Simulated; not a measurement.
# Cd3Ir: energies, forces and stress near the listed structure

A set of self-consistent runs on Cd3Ir under swapped elements, distortions that keep the symmetry, other functionals, to map its energy surface near the listed cell.

Computed with an electronic-structure code (DFT PBEsol, scalar-relativistic, plane waves, PAW, unless a step's input says otherwise).

**1. The structure to begin with**

It takes space group Pm-3m (No. 221, cubic). The conventional cell has a = 4.217 Å, b = 4.217 Å, c = 4.217 Å, α = 90.00°, β = 90.00°, γ = 90.00°. Around Cd (site symmetry 4/mmm) lie 8 Cd at 2.98 Å and 4 Ir at 2.98 Å. Ir (site symmetry m-3m) is surrounded by 12 Cd at 2.98 Å.

Coordinates:

```xyz
4
Lattice="4.2167 0.0000 0.0000 0.0000 4.2167 0.0000 0.0000 0.0000 4.2167" Properties=species:S:1:pos:R:3 pbc="T T T"
Cd    0.0000    2.1084    2.1084
Cd    2.1084    0.0000    2.1084
Cd    2.1084    2.1084    0.0000
Ir    0.0000    0.0000    0.0000
```

The structure comes from the Materials Project (structure only).

**2. Substitution of an element, cell strained: Ir → Au, first probe**

The change: Au takes all sites of Ir, and lengths are scaled by 0.995 as a first guess of the size; strain xx, yy, zz, yz, xz, xy = +2.3, +2.3, +2.3, +0.0, +0.0, +0.0 %.

input.yaml reads:

```yaml
crystal:
  lattice:
    - [4.2900967266, 0.0, 0.0]
    - [0.0, 4.2900967266, 0.0]
    - [0.0, 0.0, 4.2900967266]
  atoms:
    - { symbol: Cd, position: [0.0, 0.5, 0.5] }
    - { symbol: Cd, position: [0.5, 0.0, 0.5] }
    - { symbol: Cd, position: [0.5, 0.5, 0.0] }
    - { symbol: Au, position: [0.0, 0.0, 0.0] }
basis:
  ecutwfc: 420
kpoints:
  mp_grid: { grid: [4, 4, 4] }
hamiltonian:
  xc: pbesol
scf:
  occupations: { method: gaussian, width: 0.1 }
output:
  forces: true
  stress: true
  eigenvalues: true
```

Launch:

```
$ dft run input.yaml --threads 1 --pin off --max-ram 1331MiB --backend cpu --events-out ev --progress --plain --runs-dir out
```

The program printed, shortened:

```text
[...]
SCF converged after 7 iterations
Free energy (F): -37559.577927 eV
[...]
E sigma→0 (E₀):  -37559.568743 eV
Entropy (-TS):   -0.018368 eV (-4.592 meV/atom)
Fermi energy:    16.393296 eV
[...]
--- Forces (eV/Å), atoms counted from 1 ---
  atom   1  Cd     0.00000000     0.00000000     0.00000000
  atom   2  Cd     0.00000000    -0.00000000     0.00000000
  atom   3  Cd     0.00000000    -0.00000000    -0.00000000
  atom   4  Au    -0.00000000     0.00000000    -0.00000000
[...]
--- Stress (GPa, compression-positive) ---
       -2.798064       0.000000       0.000000
        0.000000      -2.798064       0.000000
        0.000000       0.000000      -2.798064
  P = ⅓ Tr σ = -2.7981 GPa (-27.981 kbar)
--- Band table (eV; the first three rows and the last of 10) ---
[...]
```

Run time: 4.5 s. Hardware: 1 thread of an x86-64 CPU, shared host; peak memory 0.39 GiB.

**3. Substitution of an element, cell strained: Ir → Au**

input.yaml, as its differences from that of step 2:

```diff
@@ -13,3 +13,3 @@
 kpoints:
-  mp_grid: { grid: [4, 4, 4] }
+  mp_grid: { grid: [10, 10, 10] }
 hamiltonian:
```

Launch:

```
$ dft run input.yaml --threads 1 --pin off --max-ram 1331MiB --backend cpu --events-out ev --progress --plain --runs-dir out
```

The program printed, shortened:

```text
Warning: RAYON_NUM_THREADS=1 ignored (pool sized by the plan → 1); use --threads N
[...]
Pseudopotentials: kind: paw
Pseudopotential: Cd, paw, valence charge 20, recommended cutoff 420 eV (normal), Cd.paw
Pseudopotential: Au, paw, valence charge 19, recommended cutoff 420 eV (normal), Au.paw
Functional definition: PBEsol
[...]
Crystal: 4 atoms, lattice volume = 78.959 Å³
Basis set: ecut = 420 eV, 1551 PW (Γ), exchange–correlation on 60×60×60 points (8 copies of the dense FFT grid, shifted against one another)
Bands: 48, of which v1, the nominal top of the filled ones, is band 40 counted from 1 (39 counted from 0)
Symmetry: 48 space group operations
Space group: Pm-3m (ITA 221), of the structure as read, at distance tolerance 4.3e-5 Å
k-points: 56 of 1000
[...]
SCF iter   1: F=—  HF=-37559.669401 eV  |F-HF|=—  |Δ(HF+E_count)|=         —  Δρ=6.34e-3  dr2=3.13e-2  ethr=1.77e-3  ⟨swp⟩=6.7  Hψ=9290  notcnv=0  defer=10
[...]
SCF iter   7: F=-37559.661461 eV  HF=-37559.661461 eV  |F-HF|=1.67e-8  |Δ(HF+E_count)|=   3.19e-8  Δρ=3.67e-6  dr2=2.22e-8  ethr=1.27e-10  ⟨swp⟩=8.2  Hψ=10159  notcnv=0
[...]
SCF converged after 7 iterations
Free energy (F): -37559.661461 eV
[...]
E sigma→0 (E₀):  -37559.657740 eV
Entropy (-TS):   -0.007441 eV (-1.860 meV/atom)
Fermi energy:    16.437455 eV
[...]
--- Forces (eV/Å), atoms counted from 1 ---
  atom   1  Cd     0.00000000    -0.00000000     0.00000000
  atom   2  Cd     0.00000000    -0.00000000     0.00000000
  atom   3  Cd     0.00000000    -0.00000000     0.00000000
  atom   4  Au     0.00000000    -0.00000000     0.00000000
[...]
--- Stress (GPa, compression-positive) ---
       -2.616160       0.000000       0.000000
        0.000000      -2.616160       0.000000
       -0.000000       0.000000      -2.616160
  P = ⅓ Tr σ = -2.6162 GPa (-26.162 kbar)
--- Band table (eV; the first three rows and the last of 56) ---
[...]
```

Wall time 25 s (1 thread of an x86-64 CPU, shared host); peak memory 0.49 GiB.

**4. Changing settings: eigensolver.kind davidson**

input.yaml, as its differences from that of step 3:

```diff
@@ -18,5 +18,6 @@
   occupations: { method: gaussian, width: 0.1 }
+  eigensolver: { kind: davidson }
 output:
   forces: true
+  eigenvalues: true
   stress: true
-  eigenvalues: true
```

Launch:

```
$ dft run input.yaml --threads 1 --pin off --max-ram 1331MiB --backend cpu --events-out ev --progress --plain --runs-dir out
```

The program printed, shortened:

```text
Warning: RAYON_NUM_THREADS=1 ignored (pool sized by the plan → 1); use --threads N
[...]
[... 4 set-up lines as earlier in the session ...]
[...]
Crystal: 4 atoms, lattice volume = 78.959 Å³
Basis set: ecut = 420 eV, 1551 PW (Γ), exchange–correlation on 60×60×60 points (8 copies of the dense FFT grid, shifted against one another)
Bands: 48, of which v1, the nominal top of the filled ones, is band 40 counted from 1 (39 counted from 0)
[... 2 set-up lines as earlier in the session ...]
k-points: 56 of 1000
[...]
SCF iter   1: F=—  HF=-37559.670640 eV  |F-HF|=—  |Δ(HF+E_count)|=         —  Δρ=6.34e-3  dr2=3.13e-2  ethr=1.77e-3  ⟨swp⟩=8.5  Hψ=11105  notcnv=0
[...]
SCF iter   7: F=-37559.661461 eV  HF=-37559.661461 eV  |F-HF|=1.34e-8  |Δ(HF+E_count)|=   5.96e-8  Δρ=5.39e-6  dr2=2.65e-8  ethr=2.38e-10  ⟨swp⟩=3.0  Hψ=6181  notcnv=0  defer=1
[...]
SCF converged after 7 iterations
Free energy (F): -37559.661461 eV
[...]
E sigma→0 (E₀):  -37559.657740 eV
Entropy (-TS):   -0.007441 eV (-1.860 meV/atom)
Fermi energy:    16.437467 eV
[...]
--- Forces (eV/Å), atoms counted from 1 ---
  atom   1  Cd     0.00000000     0.00000000    -0.00000000
  atom   2  Cd     0.00000000    -0.00000000     0.00000000
  atom   3  Cd     0.00000000    -0.00000000    -0.00000000
  atom   4  Au     0.00000000    -0.00000000     0.00000000
[...]
--- Stress (GPa, compression-positive) ---
       -2.615933       0.000000       0.000000
        0.000000      -2.615933       0.000000
       -0.000000       0.000000      -2.615933
  P = ⅓ Tr σ = -2.6159 GPa (-26.159 kbar)
--- Band table (eV; the first three rows and the last of 56) ---
[...]
```

It took 43 s on 1 thread of an x86-64 CPU, shared host; peak memory 0.46 GiB.

| run | ending | energy change | pressure (GPa) | gap (eV) | force (eV/Å) | cycles | time |
| --- | --- | --- | --- | --- | --- | --- | --- |
| step 3 | converged | 0 | -2.6 | 0.00 | 0.00 | 7 | 25 s |
| variant | converged | 0.0 meV/atom | -2.6 | 0.00 | 0.00 | 7 | 43 s |

Energy and cycle count are those of the reference, so the change (solver) left the result and the number of cycles as they were. Cost: 43 s against 25 s.

**5. A change within the space group**

Against the listed cell: strain xx, yy, zz, yz, xz, xy = -4.0, -4.0, -4.0, +0.0, +0.0, +0.0 %.

input.yaml, as its differences from that of step 3:

```diff
@@ -2,5 +2,5 @@
   lattice:
-    - [4.2900967266, 0.0, 0.0]
-    - [0.0, 4.2900967266, 0.0]
-    - [0.0, 0.0, 4.2900967266]
+    - [4.0498068557, 0.0, 0.0]
+    - [0.0, 4.0498068557, 0.0]
+    - [0.0, 0.0, 4.0498068557]
   atoms:
@@ -9,3 +9,3 @@
     - { symbol: Cd, position: [0.5, 0.5, 0.0] }
-    - { symbol: Au, position: [0.0, 0.0, 0.0] }
+    - { symbol: Ir, position: [0.0, 0.0, 0.0] }
 basis:
```

Launch:

```
$ dft run input.yaml --threads 1 --pin off --max-ram 1331MiB --backend cpu --events-out ev --progress --plain --runs-dir out
```

The program printed, shortened:

```text
Warning: RAYON_NUM_THREADS=1 ignored (pool sized by the plan → 1); use --threads N
[...]
[... 2 set-up lines as earlier in the session ...]
Pseudopotential: Ir, paw, valence charge 17, recommended cutoff 420 eV (normal), Ir.paw
[... 1 set-up line as earlier in the session ...]
[...]
Crystal: 4 atoms, lattice volume = 66.421 Å³
Basis set: ecut = 420 eV, 1309 PW (Γ), exchange–correlation on 60×60×60 points (8 copies of the dense FFT grid, shifted against one another)
Bands: 47, of which v1, the nominal top of the filled ones, is band 39 counted from 1 (38 counted from 0)
[... 1 set-up line as earlier in the session ...]
Space group: Pm-3m (ITA 221), of the structure as read, at distance tolerance 4.0e-5 Å
k-points: 56 of 1000
[...]
SCF iter   1: F=—  HF=-36350.817707 eV  |F-HF|=—  |Δ(HF+E_count)|=         —  Δρ=9.87e-3  dr2=9.10e-2  ethr=1.77e-3  ⟨swp⟩=5.9  Hψ=8727  notcnv=0  defer=49
[...]
SCF iter   6: F=-36350.799831 eV  HF=-36350.799831 eV  |F-HF|=4.92e-8  |Δ(HF+E_count)|=   7.33e-8  Δρ=1.02e-5  dr2=9.18e-8  ethr=1.30e-10  ⟨swp⟩=8.6  Hψ=11213  notcnv=0
[...]
SCF converged after 6 iterations
Free energy (F): -36350.799831 eV
[...]
E sigma→0 (E₀):  -36350.795077 eV
Entropy (-TS):   -0.009510 eV (-2.377 meV/atom)
Fermi energy:    19.905688 eV
[...]
--- Forces (eV/Å), atoms counted from 1 ---
  atom   1  Cd     0.00000000     0.00000000     0.00000000
  atom   2  Cd     0.00000000    -0.00000000     0.00000000
  atom   3  Cd     0.00000000    -0.00000000    -0.00000000
  atom   4  Ir     0.00000000    -0.00000000     0.00000000
[...]
--- Stress (GPa, compression-positive) ---
        8.459253       0.000000       0.000000
       -0.000000       8.459253       0.000000
        0.000000       0.000000       8.459253
  P = ⅓ Tr σ = 8.4593 GPa (84.593 kbar)
--- Band table (eV; the first three rows and the last of 56) ---
[...]
```

Run time: 22 s. Hardware: 1 thread of an x86-64 CPU, shared host; peak memory 0.46 GiB.

**6. Another functional, on a distorted cell: r2SCAN**

What differs from the listed cell: strain xx, yy, zz, yz, xz, xy = +4.5, +4.5, +4.5, +0.0, +0.0, +0.0 %.

input.yaml, as its differences from that of step 5:

```diff
@@ -2,5 +2,5 @@
   lattice:
-    - [4.0498068557, 0.0, 0.0]
-    - [0.0, 4.0498068557, 0.0]
-    - [0.0, 0.0, 4.0498068557]
+    - [4.4046003302, 0.0, 0.0]
+    - [0.0, 4.4046003302, 0.0]
+    - [0.0, 0.0, 4.4046003302]
   atoms:
@@ -11,3 +11,3 @@
 basis:
-  ecutwfc: 420
+  ecutwfc: 500
 kpoints:
@@ -15,3 +15,3 @@
 hamiltonian:
-  xc: pbesol
+  xc: r2scan
 scf:
```

Launch:

```
$ dft run input.yaml --threads 1 --pin off --max-ram 1331MiB --backend cpu --events-out ev --progress --plain --runs-dir out
```

The program printed, shortened:

```text
Warning: RAYON_NUM_THREADS=1 ignored (pool sized by the plan → 1); use --threads N
[...]
[... 1 set-up line as earlier in the session ...]
Pseudopotential: Cd, paw, valence charge 20, recommended cutoff 500 eV (meta_gga), Cd.paw
Pseudopotential: Ir, paw, valence charge 17, recommended cutoff 500 eV (meta_gga), Ir.paw
Functional definition: r2SCAN
[...]
Crystal: 4 atoms, lattice volume = 85.451 Å³
Basis set: ecut = 500 eV, 2109 PW (Γ), exchange–correlation on 144×144×144 points (64 copies of the dense FFT grid, shifted against one another)
Bands: 47, of which v1, the nominal top of the filled ones, is band 39 counted from 1 (38 counted from 0)
[... 1 set-up line as earlier in the session ...]
Space group: Pm-3m (ITA 221), of the structure as read, at distance tolerance 4.4e-5 Å
k-points: 56 of 1000
[...]
SCF iter   1: F=—  HF=-36752.369811 eV  |F-HF|=—  |Δ(HF+E_count)|=         —  Δρ=9.46e-3  dr2=1.13e-1  dr2_τ=6.30e-2  ethr=1.77e-3  ⟨swp⟩=6.2  Hψ=8998  notcnv=0  defer=30
[...]
SCF iter   9: F=-36752.379116 eV  HF=-36752.379116 eV  |F-HF|=4.55e-9  |Δ(HF+E_count)|=   5.26e-8  Δρ=2.71e-6  dr2=3.65e-9  dr2_τ=4.11e-10  ethr=1.30e-10  ⟨swp⟩=8.9  Hψ=10705  notcnv=0
[...]
SCF converged after 9 iterations
Free energy (F): -36752.379116 eV
[...]
E sigma→0 (E₀):  -36752.374034 eV
Entropy (-TS):   -0.010164 eV (-2.541 meV/atom)
Fermi energy:    14.429616 eV
[...]
--- Forces (eV/Å), atoms counted from 1 ---
  atom   1  Cd     0.00000000     0.00000000     0.00000000
  atom   2  Cd     0.00000000    -0.00000000    -0.00000000
  atom   3  Cd     0.00000000    -0.00000000     0.00000000
  atom   4  Ir     0.00000000     0.00000000     0.00000000
[...]
--- Stress (GPa, compression-positive) ---
      -13.282003       0.000000       0.000000
        0.000000     -13.282003       0.000000
        0.000000       0.000000     -13.282003
  P = ⅓ Tr σ = -13.2820 GPa (-132.820 kbar)
--- Band table (eV; the first three rows and the last of 56) ---
[...]
```

Wall time 80 s (1 thread of an x86-64 CPU, shared host); peak memory 0.71 GiB.

**7. Results**

| step | case | energy (meV/atom) | pressure (GPa) | largest force (eV/Å) | gap on the mesh (eV) |
| --- | --- | --- | --- | --- | --- |
|  | listed cell, run earlier | 0 | -7.1 | 0.00 | 0.00 |
| 3 | substitution of an element, cell strained: Ir → Au | n/a | -2.6 | 0.00 | 0.00 |
| 5 | a change within the space group | -4.0 | 8.5 | 0.00 | 0.00 |
| 6 | another functional, on a distorted cell: r2SCAN | n/a | -13.3 | 0.00 | 0.00 |

Energies are counted from the listed cell, with the smearing taken to zero. Other atoms or functionals have another zero of energy (n/a). A gap of 0.00 means none on the mesh at this level.

What this shows: The listed cell carries -7.1 GPa and forces up to 0.00 eV/Å at this level, so it is not this functional's equilibrium. Step 5 lies 4.0 meV/atom under the listed cell, so the listed cell is not the lowest arrangement at this level. Spin-orbit coupling is left out for Au, Ir.
